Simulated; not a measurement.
# Molecular dynamics of Cd$_{4}$H$_{7}$O$_{8}$, charge -1

Input:

```yaml
accuracy: low
crystal:
  lattice:
    - [-1.76524, 2.875046, 5.093777]
    - [1.789203, -2.826105, 5.093777]
    - [3.313067, 5.701151, 0.0]
  atoms:
    - { symbol: Cd, position: [0.1480636, 0.1664226, 0.0051092] }
    - { symbol: Cd, position: [0.3387459, 0.360154, 0.5037952] }
    - { symbol: H, position: [0.1036205, 0.909263, 0.6178417] }
    - { symbol: H, position: [0.1109279, 0.6187909, 0.2644567] }
    - { symbol: H, position: [0.38659, 0.8959655, 0.266078] }
    - { symbol: O, position: [0.184138, 0.8238832, 0.7047031] }
    - { symbol: O, position: [0.1189067, 0.8850414, 0.1922721] }
    - { symbol: O, position: [0.0832464, 0.4880281, 0.3127862] }
    - { symbol: O, position: [0.5168245, 0.9238825, 0.3135126] }
    - { symbol: Cd, position: [0.6480636, 0.6664226, 0.5051092] }
    - { symbol: Cd, position: [0.8387459, 0.860154, 0.0037952] }
    - { symbol: H, position: [0.6036205, 0.409263, 0.1178417] }
    - { symbol: H, position: [0.481594, 0.5201562, 0.8386677] }
    - { symbol: H, position: [0.6109279, 0.1187909, 0.7644567] }
    - { symbol: H, position: [0.88659, 0.3959655, 0.766078] }
    - { symbol: O, position: [0.684138, 0.3238832, 0.2047031] }
    - { symbol: O, position: [0.6189067, 0.3850414, 0.6922721] }
    - { symbol: O, position: [0.5832464, 0.9880281, 0.8127862] }
    - { symbol: O, position: [0.0168245, 0.4238825, 0.8135126] }
total_charge: -1
basis:
  ecutwfc: 420.0
kpoints:
  mp_grid: { grid: [2, 2, 2] }
hamiltonian:
  xc: pbe
  dispersion: d3bj
scf:
  occupations: { method: fermi_dirac, width: 0.05 }
  lower_state_search: "off"
md:
  timestep: 0.75
  n_steps: 170
  ensemble: nvt_langevin
  temperature: 900.0
  initial_velocities: maxwell_boltzmann
  seed: 995918
  friction: 0.005
```

Launched with:

```bash
$ dft run input.yaml --threads 1 --pin off --max-ram 3072MiB --backend cpu --events-out ev --progress --plain --runs-dir out
```

It starts from an unrelaxed structure (largest force component 1.01 eV/Å).

Output, in part (step lines):

```
md step     0: t =     0.00 fs  T =   852.6 K  F+E_penalty+E_count = -37662.34188598 eV  E_kin = 2.094012 eV  (13 SCF iters)
[... lines left out ...]
```

The steps, from the saved trajectory:

```json
{"time (fs)": "0.0", "T (K)": "853", "potential energy less start (eV)": "0.000"}
{"time (fs)": "3.8", "T (K)": "684", "potential energy less start (eV)": "0.354"}
{"time (fs)": "7.5", "T (K)": "517", "potential energy less start (eV)": "0.696"}
{"time (fs)": "11.2", "T (K)": "584", "potential energy less start (eV)": "0.641"}
{"time (fs)": "15.0", "T (K)": "680", "potential energy less start (eV)": "0.519"}
{"time (fs)": "18.8", "T (K)": "790", "potential energy less start (eV)": "0.351"}
{"time (fs)": "22.5", "T (K)": "660", "potential energy less start (eV)": "0.671"}
{"time (fs)": "26.2", "T (K)": "509", "potential energy less start (eV)": "0.942"}
{"time (fs)": "30.0", "T (K)": "549", "potential energy less start (eV)": "0.943"}
{"time (fs)": "33.8", "T (K)": "644", "potential energy less start (eV)": "0.808"}
{"time (fs)": "37.5", "T (K)": "583", "potential energy less start (eV)": "0.761"}
{"time (fs)": "41.2", "T (K)": "636", "potential energy less start (eV)": "0.734"}
{"time (fs)": "45.0", "T (K)": "584", "potential energy less start (eV)": "0.938"}
{"time (fs)": "48.8", "T (K)": "596", "potential energy less start (eV)": "1.021"}
{"time (fs)": "52.5", "T (K)": "693", "potential energy less start (eV)": "0.930"}
{"time (fs)": "56.2", "T (K)": "799", "potential energy less start (eV)": "0.725"}
{"time (fs)": "60.0", "T (K)": "751", "potential energy less start (eV)": "0.968"}
{"time (fs)": "63.8", "T (K)": "678", "potential energy less start (eV)": "1.074"}
{"time (fs)": "67.5", "T (K)": "639", "potential energy less start (eV)": "1.214"}
{"time (fs)": "71.2", "T (K)": "620", "potential energy less start (eV)": "1.185"}
{"time (fs)": "75.0", "T (K)": "595", "potential energy less start (eV)": "1.386"}
{"time (fs)": "78.8", "T (K)": "626", "potential energy less start (eV)": "1.169"}
{"time (fs)": "82.5", "T (K)": "596", "potential energy less start (eV)": "1.416"}
{"time (fs)": "86.2", "T (K)": "668", "potential energy less start (eV)": "1.208"}
{"time (fs)": "90.0", "T (K)": "655", "potential energy less start (eV)": "1.351"}
{"time (fs)": "93.8", "T (K)": "744", "potential energy less start (eV)": "0.985"}
{"time (fs)": "97.5", "T (K)": "674", "potential energy less start (eV)": "1.175"}
{"time (fs)": "101.2", "T (K)": "718", "potential energy less start (eV)": "1.349"}
{"time (fs)": "105.0", "T (K)": "865", "potential energy less start (eV)": "1.006"}
{"time (fs)": "108.8", "T (K)": "852", "potential energy less start (eV)": "1.085"}
{"time (fs)": "112.5", "T (K)": "692", "potential energy less start (eV)": "1.331"}
{"time (fs)": "116.2", "T (K)": "589", "potential energy less start (eV)": "1.325"}
{"time (fs)": "120.0", "T (K)": "622", "potential energy less start (eV)": "1.123"}
{"time (fs)": "123.8", "T (K)": "648", "potential energy less start (eV)": "1.086"}
{"time (fs)": "127.5", "T (K)": "697", "potential energy less start (eV)": "1.048"}
```

All steps were run. The mean temperature of the second half is 24 % below the set value. A run of 0.13 ps of so small a system gives no equilibrium averages. Limits of this set-up: coarse k mesh, low accuracy level, charged cell in a uniform background, uncorrected.

Mean squared displacements from the first frame to the last, about the centre of mass: Cd 0.06 Å², H 0.09 Å², O 0.07 Å².

Last frame:

```xyz
19
Lattice="-1.7652 2.8750 5.0938 1.7892 -2.8261 5.0938 3.3131 5.7012 0.0000" Properties=species:S:1:pos:R:3
Cd -0.077 0.254 1.498
Cd 1.674 3.051 3.261
H 2.927 0.970 4.980
H 1.777 0.330 3.757
H 1.601 0.244 6.273
O 3.247 1.876 5.022
O 1.575 -0.783 4.808
O 1.798 0.750 2.749
O 1.641 0.634 7.240
Cd 1.641 2.791 6.399
Cd -0.189 -0.011 8.821
H -0.055 1.194 4.804
H 2.734 4.866 5.009
H 1.319 5.584 3.579
H 1.697 5.894 6.388
O -0.106 2.250 4.959
O 1.842 4.598 5.173
O 3.277 3.483 8.016
O 3.488 3.568 2.089
```

The run took 14 min on 1 thread of Arm Neoverse V2, with other jobs on the host, peak memory 0.58 GiB.
